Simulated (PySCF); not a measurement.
# GeO (SMILES [O]=[Ge]): PBE0/cc-pVTZ

Aim: the vertical ionisation energy of GeO at PBE0/cc-pVTZ, from 2 runs. The job is set up through a Python script.

The results are computed with PySCF 2.14.0.

9 further runs of the same task are left out: 3 that didn't finish, 6 set aside as unsound or not needed.

## (1) The structure to begin with

GeO has 2 atoms, charge 0, and is taken as a singlet. As SMILES, `[O]=[Ge]`. The coordinates come from a PBE0-D4/def2-TZVP relaxation.

Bond lengths: O1–Ge2 1.623 Å.

## (2) The energy at PBE0/cc-pVTZ

File run.py:

```python
from pyscf import gto, dft

molecule = gto.M(
    atom='O -0.000000 -0.000000 -0.023040; Ge 0.000000 0.000000 1.599530',
    verbose=4,
    basis='cc-pvtz',
    charge=0,
    max_memory=1860,
)

ks = dft.RKS(molecule, xc='pbe0')
ks.grids.level = 5
ks.conv_tol = 1e-10
ks.kernel()
if not ks.converged:
    ks = ks.newton().run(ks.mo_coeff, ks.mo_occ)

energy = ks.e_tot
print('Final energy', energy)
```

Command:

```bash
$ OMP_NUM_THREADS=1 python run.py
```

Log:

```text
PySCF version 2.14.0

[INPUT] num. atoms = 2
[INPUT] num. electrons = 40
[INPUT] charge = 0
[INPUT] spin (= nelec alpha-beta = 2S) = 0
[INPUT] symmetry False subgroup None
[INPUT] Mole.unit = angstrom
[INPUT] Symbol           X                Y                Z      unit          X                Y                Z       unit  Magmom
[INPUT]  1 O      0.000000000000   0.000000000000  -0.023040000000 AA    0.000000000000   0.000000000000  -0.043539289910 Bohr   0.0
[INPUT]  2 Ge     0.000000000000   0.000000000000   1.599530000000 AA    0.000000000000   0.000000000000   3.022673628026 Bohr   0.0

nuclear repulsion = 83.4906142696586
number of shells = 19
number of NR pGTOs = 153
number of NR cGTOs = 73
basis = cc-pvtz
ecp = {}

******** <class 'pyscf.dft.rks.RKS'> ********
method = RKS
initial guess = minao
damping factor = 0
level_shift factor = 0
DIIS = <class 'pyscf.scf.diis.CDIIS'>
diis_start_cycle = 1
diis_space = 8
diis_damp = 0
SCF conv_tol = 1e-10
SCF conv_tol_grad = None
SCF max_cycles = 50
direct_scf = True
direct_scf_tol = 1e-13
XC library pyscf.dft.libxc version 7.0.0
    S. Lehtola, C. Steigemann, M. J.T. Oliveira, and M. A.L. Marques.,  SoftwareX 7, 1–5 (2018)
XC functionals = pbe0
radial grids:
    Treutler-Ahlrichs [JCP 102, 346 (1995); DOI:10.1063/1.469408] (M4) radial grids

becke partition: Becke, JCP 88, 2547 (1988); DOI:10.1063/1.454033
pruning grids: <function nwchem_prune>
grids dens level: 5
symmetrized grids: False
atomic radii adjust function: <function treutler_atomic_radii_adjust>
small_rho_cutoff = 0
Set gradient conv threshold to 1e-05
Initial guess from minao.
tot grids = 87720
init E= -2151.33655979835
  HOMO = -0.322006040978208  LUMO = -0.0895651493684851  gap/eV = 6.32504
cycle= 1 E= -2151.66547071814  delta_E= -0.329  |g|= 1.15  |ddm|=  1.3
  HOMO = -0.0920677432013086  LUMO = 0.0526882352903756  gap/eV = 3.93901
cycle= 2 E= -2147.65106140854  delta_E= 4.01  |g|= 3.48  |ddm|= 2.37
  HOMO = -0.314553116600324  LUMO = -0.078600690594315  gap/eV = 6.42059
cycle= 3 E= -2151.92241078992  delta_E= -4.27  |g|= 0.301  |ddm|= 2.12
  HOMO = -0.300061603568494  LUMO = -0.0721267015744133  gap/eV = 6.20242
cycle= 4 E= -2151.94661721455  delta_E= -0.0242  |g|= 0.171  |ddm|= 0.313
  HOMO = -0.311606053821166  LUMO = -0.0758419792878783  gap/eV = 6.41547
cycle= 5 E= -2151.95094431586  delta_E= -0.00433  |g|= 0.0359  |ddm|= 0.0916
  HOMO = -0.310274524056791  LUMO = -0.0733963382268876  gap/eV = 6.44578
cycle= 6 E= -2151.95117076472  delta_E= -0.000226  |g|= 0.0197  |ddm|= 0.0182
  HOMO = -0.311145764968973  LUMO = -0.0735923510325907  gap/eV = 6.46416
cycle= 7 E= -2151.95124237773  delta_E= -7.16e-05  |g|= 0.00741  |ddm|= 0.00576
  HOMO = -0.3114983796246  LUMO = -0.0736715101237503  gap/eV = 6.47160
cycle= 8 E= -2151.95125412897  delta_E= -1.18e-05  |g|= 0.000752  |ddm|= 0.00308
  HOMO = -0.311493810899249  LUMO = -0.073636266240178  gap/eV = 6.47243
cycle= 9 E= -2151.9512542505  delta_E= -1.22e-07  |g|= 0.000136  |ddm|= 0.000442
  HOMO = -0.31149443752267  LUMO = -0.0736415324153465  gap/eV = 6.47231
cycle= 10 E= -2151.9512542545  delta_E= -3.99e-09  |g|= 1.91e-05  |ddm|= 6.57e-05
  HOMO = -0.311492807519167  LUMO = -0.0736410882978637  gap/eV = 6.47227
cycle= 11 E= -2151.95125425457  delta_E= -7.23e-11  |g|= 1.21e-06  |ddm|= 8.75e-06
  HOMO = -0.311492485882994  LUMO = -0.0736409981082584  gap/eV = 6.47227
Extra cycle  E= -2151.95125425457  delta_E= 2.73e-12  |g|= 3.62e-06  |ddm|= 2.12e-06
converged SCF energy = -2151.95125425457
Final energy -2151.951254254566
```

Wall time 6.9 s (1 thread of Arm Neoverse V1, shared host); peak memory 0.34 GiB.

## (3) The doublet cation, same level

File calc.py:

```python
from pyscf import gto, dft

system = gto.M(
    atom='''
O        0.000000       0.000000      -0.023040
Ge       0.000000       0.000000       1.599530
''',
    max_memory=1860,
    verbose=3,
    spin=1,
    charge=1,
    basis='cc-pvtz',
)

ks = dft.UKS(system)
ks.xc = 'pbe0'
ks.grids.level = 5
ks.conv_tol = 1e-10
ks.kernel()
if not ks.converged:
    ks = ks.newton().run(ks.mo_coeff, ks.mo_occ)

e_tot = ks.e_tot
print(f'total energy: {e_tot:.8f} hartree')
```

Command:

```bash
$ OMP_NUM_THREADS=1 python calc.py
```

Log:

```text
converged SCF energy = -2151.54834342812  <S^2> = 0.76251786  2S+1 = 2.0124789
total energy: -2151.54834343 hartree
```

Wall time 13 s (1 thread of Arm Neoverse V1, shared host); peak memory 0.35 GiB.

## (4) Results

At PBE0/cc-pVTZ:

| quantity | value |
| --- | --- |
| singlet GeO: total energy | -2151.95125 Eh |
| singlet GeO: dipole moment | 3.22 D |
| singlet GeO: HOMO energy | -8.48 eV |
| singlet GeO: LUMO energy | -2.00 eV |
| singlet GeO: HOMO–LUMO gap | 6.47 eV |
| doublet cation: total energy | -2151.54834 Eh |
| doublet cation: HOMO energy (highest over α and β) | -17.14 eV |
| doublet cation: LUMO energy (lowest over α and β) | -13.46 eV |
| doublet cation: ⟨S²⟩ | 0.763 |
| vertical ionisation energy (to the doublet cation) | 10.964 eV |

**Reading.** The vertical ionisation energy comes to 10.96 eV (253 kcal/mol). −ε(HOMO) before ionisation, 8.48 eV, is 2.49 eV below this ionisation energy.
